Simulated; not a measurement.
# HfC: energies, forces and stress near the listed structure

Aim: see how energy, forces, stress and gap of HfC answer to further strains and shifts, swapped elements, distortions that keep the symmetry, other functionals. Nothing is relaxed unless a step says so.

Program: an electronic-structure code. Level of theory: DFT PBE, scalar-relativistic, plane waves, PAW. These are calculated values, not measurements.

1 further run of the same task is left out (set aside as unsound or not needed).

## 1. The structure to begin with

The structure is cubic, space group Fm-3m (No. 225). Conventional cell: a = 4.650 Å, b = 4.650 Å, c = 4.650 Å, α = 90.00°, β = 90.00°, γ = 90.00°. Hf (site symmetry m-3m) has 6 C at 2.33 Å as nearest neighbours. C (site symmetry m-3m) has 6 Hf at 2.33 Å as nearest neighbours.

Coordinates:

```cif
data_structure
_symmetry_space_group_name_H-M 'P 1'
_symmetry_Int_Tables_number 1
_cell_length_a 3.2880
_cell_length_b 3.2880
_cell_length_c 3.2880
_cell_angle_alpha 60.000
_cell_angle_beta 60.000
_cell_angle_gamma 60.000
_cell_volume 25.14
loop_
_atom_site_label
_atom_site_type_symbol
_atom_site_fract_x
_atom_site_fract_y
_atom_site_fract_z
_atom_site_occupancy
Hf1 Hf 0.50000 0.50000 0.50000 1
C1 C 0.00000 0.00000 0.00000 1
```

The structure comes from the Crystallography Open Database.

## 2. A change within the space group

What differs from the listed cell: strain xx, yy, zz, yz, xz, xy = +3.4, +3.4, +3.4, +0.0, +0.0, +0.0 %.

Input file input.yaml:

```yaml
crystal:
  lattice:
    - [0.0, 2.4046545, 2.4046545]
    - [2.4046545, 0.0, 2.4046545]
    - [2.4046545, 2.4046545, 0.0]
  atoms:
    - { symbol: Hf, position: [0.5, 0.5, 0.5] }
    - { symbol: C, position: [0.0, 0.0, 0.0] }
basis:
  ecutwfc: 420
kpoints:
  mp_grid: { grid: [16, 16, 16] }
hamiltonian:
  xc: pbe
scf:
  occupations: { method: gaussian, width: 0.1 }
output:
  forces: true
  stress: true
  eigenvalues: true
```

Started as:

```bash
> dft run input.yaml --threads 1 --pin off --max-ram 1331MiB --backend cpu --events-out ev --progress --plain --runs-dir out
```

The program printed, cut to the lines that bear on the results:

```text
Warning: RAYON_NUM_THREADS=1 ignored (pool sized by the plan → 1); use --threads N
[...]
Pseudopotentials: kind: paw
Pseudopotential: Hf, paw, valence charge 26, recommended cutoff 420 eV (normal), Hf.paw
Pseudopotential: C, paw, valence charge 4, recommended cutoff 420 eV (normal), C.paw
Functional definition: PBE
[...]
Crystal: 2 atoms, lattice volume = 27.809 Å³
Basis set: ecut = 420 eV, 537 PW (Γ), exchange–correlation on 48×48×48 points (8 copies of the dense FFT grid, shifted against one another)
Bands: 19, of which v1, the nominal top of the filled ones, is band 15 counted from 1 (14 counted from 0)
Symmetry: 48 space group operations
Space group: Fm-3m (ITA 225), of the structure as read, at distance tolerance 3.0e-5 Å
k-points: 145 of 4096
[...]
SCF iter   1: F=—  HF=-15973.969642 eV  |F-HF|=—  |Δ(HF+E_count)|=         —  Δρ=2.17e-3  dr2=1.33e-3  ethr=1.77e-3  ⟨swp⟩=4.0  Hψ=10692  notcnv=0
[...]
SCF iter   6: F=-15973.969590 eV  HF=-15973.969590 eV  |F-HF|=1.87e-10  |Δ(HF+E_count)|=   6.58e-8  Δρ=6.59e-6  dr2=1.28e-8  ethr=3.33e-10  ⟨swp⟩=4.2  Hψ=9888  notcnv=0
[...]
SCF converged after 6 iterations
Free energy (F): -15973.969590 eV
[...]
E sigma→0 (E₀):  -15973.968675 eV
Entropy (-TS):   -0.001830 eV (-0.915 meV/atom)
Fermi energy:    18.016209 eV
[...]
--- Forces (eV/Å), atoms counted from 1 ---
  atom   1  Hf     0.00000000    -0.00000000     0.00000000
  atom   2  C     -0.00000000     0.00000000    -0.00000000
[...]
--- Stress (GPa, compression-positive) ---
      -19.193228      -0.000000      -0.000000
        0.000000     -19.193228       0.000000
        0.000000       0.000000     -19.193228
  P = ⅓ Tr σ = -19.1932 GPa (-191.932 kbar)
--- Band table (eV; the first three rows and the last of 145) ---
  k-point 0: bands = ["-43.5369", "-12.0031", "-12.0031", "-12.0031", "6.1996", "6.4815", "6.4993", "6.4993", "6.4993", "6.5497", "6.5497", "6.5497", "18.9917", "18.9917", "18.9917", "19.3466", "19.3466", "19.3466", "21.0819"]
[...]
```

Run time: 15 s. Hardware: 1 thread of an x86-64 CPU, shared host; peak memory 0.38 GiB.

## 3. One element swapped, cell strained: Hf → Ir, first probe

Against the listed cell: Ir takes all sites of Hf, and lengths are scaled by 0.919 as a first guess of the size; strain xx, yy, zz, yz, xz, xy = -0.5, -0.5, -0.5, +0.0, +0.0, +0.0 %.

Input file input.yaml:

```yaml
crystal:
  lattice:
    - [0.0, 2.125932407, 2.125932407]
    - [2.125932407, 0.0, 2.125932407]
    - [2.125932407, 2.125932407, 0.0]
  atoms:
    - { symbol: Ir, position: [0.5, 0.5, 0.5] }
    - { symbol: C, position: [0.0, 0.0, 0.0] }
basis:
  ecutwfc: 420
kpoints:
  mp_grid: { grid: [8, 8, 8] }
hamiltonian:
  xc: pbe
scf:
  occupations: { method: gaussian, width: 0.1 }
output:
  forces: true
  stress: true
  eigenvalues: true
```

Started as:

```bash
> dft run input.yaml --threads 1 --pin off --max-ram 1331MiB --backend cpu --events-out ev --progress --plain --runs-dir out
```

The program printed, cut to the lines that bear on the results:

```text
Warning: RAYON_NUM_THREADS=1 ignored (pool sized by the plan → 1); use --threads N
[...]
[... 1 set-up line as earlier in the session ...]
Pseudopotential: Ir, paw, valence charge 17, recommended cutoff 420 eV (normal), Ir.paw
[... 2 set-up lines as earlier in the session ...]
[...]
Crystal: 2 atoms, lattice volume = 19.217 Å³
Basis set: ecut = 420 eV, 339 PW (Γ), exchange–correlation on 48×48×48 points (8 copies of the dense FFT grid, shifted against one another)
Bands: 15, of which v1, the nominal top of the filled ones, is band 11 counted from 1 (10 counted from 0)
[... 1 set-up line as earlier in the session ...]
Space group: Fm-3m (ITA 225), of the structure as read, at distance tolerance 2.7e-5 Å
k-points: 29 of 512
[...]
SCF iter   1: F=—  HF=-12183.181313 eV  |F-HF|=—  |Δ(HF+E_count)|=         —  Δρ=9.25e-3  dr2=1.68e-2  ethr=1.77e-3  ⟨swp⟩=4.8  Hψ=2062  notcnv=0
[...]
SCF iter   6: F=-12183.178712 eV  HF=-12183.178712 eV  |F-HF|=1.22e-10  |Δ(HF+E_count)|=   1.99e-8  Δρ=1.94e-6  dr2=2.13e-10  ethr=1.44e-10  ⟨swp⟩=2.6  Hψ=1422  notcnv=0
[...]
SCF converged after 6 iterations
Free energy (F): -12183.178712 eV
[...]
E sigma→0 (E₀):  -12183.173536 eV
Entropy (-TS):   -0.010352 eV (-5.176 meV/atom)
Fermi energy:    23.690847 eV
[...]
--- Forces (eV/Å), atoms counted from 1 ---
  atom   1  Ir     0.00000000    -0.00000000     0.00000000
  atom   2  C     -0.00000000     0.00000000    -0.00000000
[...]
--- Stress (GPa, compression-positive) ---
       39.032040       0.000000       0.000000
        0.000000      39.032040       0.000000
        0.000000      -0.000000      39.032040
  P = ⅓ Tr σ = 39.0320 GPa (390.320 kbar)
--- Band table (eV; the first three rows and the last of 29) ---
  k-point 0: bands = ["-69.2771", "-26.1319", "-26.1319", "-26.1319", "7.1632", "19.2533", "19.2533", "19.2533", "20.4532", "20.4532", "22.8184", "22.8184", "22.8184", "31.2205", "35.0294"]
[...]
```

It took 2.3 s on 1 thread of an x86-64 CPU, shared host; peak memory 0.29 GiB.

## 4. Substitution of an element, cell strained: Hf → Ir

input.yaml, as its differences from that of step 3:

```diff
@@ -11,3 +11,3 @@
 kpoints:
-  mp_grid: { grid: [8, 8, 8] }
+  mp_grid: { grid: [16, 16, 16] }
 hamiltonian:
```

Started as:

```bash
> dft run input.yaml --threads 1 --pin off --max-ram 1331MiB --backend cpu --events-out ev --progress --plain --runs-dir out
```

The program printed, cut to the lines that bear on the results:

```text
Warning: RAYON_NUM_THREADS=1 ignored (pool sized by the plan → 1); use --threads N
[...]
[... 4 set-up lines as earlier in the session ...]
[...]
Crystal: 2 atoms, lattice volume = 19.217 Å³
Basis set: ecut = 420 eV, 339 PW (Γ), exchange–correlation on 48×48×48 points (8 copies of the dense FFT grid, shifted against one another)
Bands: 15, of which v1, the nominal top of the filled ones, is band 11 counted from 1 (10 counted from 0)
[... 2 set-up lines as earlier in the session ...]
k-points: 145 of 4096
[...]
SCF iter   1: F=—  HF=-12183.169022 eV  |F-HF|=—  |Δ(HF+E_count)|=         —  Δρ=9.50e-3  dr2=1.86e-2  ethr=1.77e-3  ⟨swp⟩=4.9  Hψ=10427  notcnv=0
[...]
SCF iter   6: F=-12183.165915 eV  HF=-12183.165915 eV  |F-HF|=3.23e-9  |Δ(HF+E_count)|=   2.74e-8  Δρ=1.23e-5  dr2=1.17e-8  ethr=4.76e-10  ⟨swp⟩=5.3  Hψ=9192  notcnv=0
[...]
SCF converged after 6 iterations
Free energy (F): -12183.165915 eV
[...]
E sigma→0 (E₀):  -12183.156868 eV
Entropy (-TS):   -0.018094 eV (-9.047 meV/atom)
Fermi energy:    23.701644 eV
[...]
--- Forces (eV/Å), atoms counted from 1 ---
  atom   1  Ir     0.00000000    -0.00000000    -0.00000000
  atom   2  C     -0.00000000    -0.00000000    -0.00000000
[...]
--- Stress (GPa, compression-positive) ---
       39.148225       0.000000       0.000000
        0.000000      39.148225       0.000000
        0.000000       0.000000      39.148225
  P = ⅓ Tr σ = 39.1482 GPa (391.482 kbar)
--- Band table (eV; the first three rows and the last of 145) ---
  k-point 0: bands = ["-69.2787", "-26.1336", "-26.1336", "-26.1336", "7.1656", "19.2512", "19.2512", "19.2512", "20.4533", "20.4533", "22.8233", "22.8233", "22.8233", "31.2230", "35.0273"]
[...]
```

Run time: 7.9 s. Hardware: 1 thread of an x86-64 CPU, shared host; peak memory 0.34 GiB.

## 5. A distortion of lower symmetry

Against the listed cell: strain xx, yy, zz, yz, xz, xy = +4.1, -1.9, +4.1, +0.0, +0.0, +0.0 %.

Input file input.yaml:

```yaml
crystal:
  lattice:
    - [0.0, 2.2807785, 2.4202785]
    - [2.4202785, 0.0, 2.4202785]
    - [2.4202785, 2.2807785, 0.0]
  atoms:
    - { symbol: Hf, position: [0.5, 0.5, 0.5] }
    - { symbol: C, position: [0.0, 0.0, 0.0] }
basis:
  ecutwfc: 420
kpoints:
  mp_grid: { grid: [14, 14, 14] }
hamiltonian:
  xc: pbe
scf:
  occupations: { method: gaussian, width: 0.1 }
output:
  forces: true
  stress: true
  eigenvalues: true
```

Started as:

```bash
> dft run input.yaml --threads 1 --pin off --max-ram 1331MiB --backend cpu --events-out ev --progress --plain --runs-dir out
```

The program printed, cut to the lines that bear on the results:

```text
Warning: RAYON_NUM_THREADS=1 ignored (pool sized by the plan → 1); use --threads N
[...]
[... 4 set-up lines as earlier in the session ...]
[...]
Crystal: 2 atoms, lattice volume = 26.720 Å³
Basis set: ecut = 420 eV, 535 PW (Γ), exchange–correlation on 48×48×48 points (8 copies of the dense FFT grid, shifted against one another)
Bands: 19, of which v1, the nominal top of the filled ones, is band 15 counted from 1 (14 counted from 0)
Symmetry: 16 space group operations
Space group: I4/mmm (ITA 139), of the structure as read, at distance tolerance 3.0e-5 Å
k-points: 244 of 2744
[...]
SCF iter   1: F=—  HF=-15974.015255 eV  |F-HF|=—  |Δ(HF+E_count)|=         —  Δρ=1.92e-3  dr2=9.20e-4  ethr=1.77e-3  ⟨swp⟩=4.2  Hψ=18241  notcnv=0
[...]
SCF iter   6: F=-15974.015169 eV  HF=-15974.015169 eV  |F-HF|=1.27e-9  |Δ(HF+E_count)|=   7.91e-8  Δρ=6.10e-6  dr2=9.27e-9  ethr=3.33e-10  ⟨swp⟩=4.3  Hψ=16912  notcnv=0
[...]
SCF converged after 6 iterations
Free energy (F): -15974.015169 eV
[...]
E sigma→0 (E₀):  -15974.014425 eV
Entropy (-TS):   -0.001488 eV (-0.744 meV/atom)
Fermi energy:    18.870923 eV
[...]
--- Forces (eV/Å), atoms counted from 1 ---
  atom   1  Hf     0.00000000     0.00000000    -0.00000000
  atom   2  C     -0.00000000     0.00000000     0.00000000
[...]
--- Stress (GPa, compression-positive) ---
      -17.728176       0.000000       0.000000
        0.000000       2.261105       0.000000
        0.000000       0.000000     -17.728176
  P = ⅓ Tr σ = -11.0651 GPa (-110.651 kbar)
--- Band table (eV; the first three rows and the last of 244) ---
  k-point 0: bands = ["-42.5385", "-11.0308", "-11.0308", "-10.9596", "6.8019", "7.4864", "7.4864", "7.4885", "7.5229", "7.5662", "7.5662", "7.5674", "19.7443", "19.7443", "20.0038", "20.0038", "20.0127", "20.5788", "21.6473"]
[...]
```

Wall time 16 s (1 thread of an x86-64 CPU, shared host); peak memory 0.42 GiB.

(Part 1 of 2 ends here.)
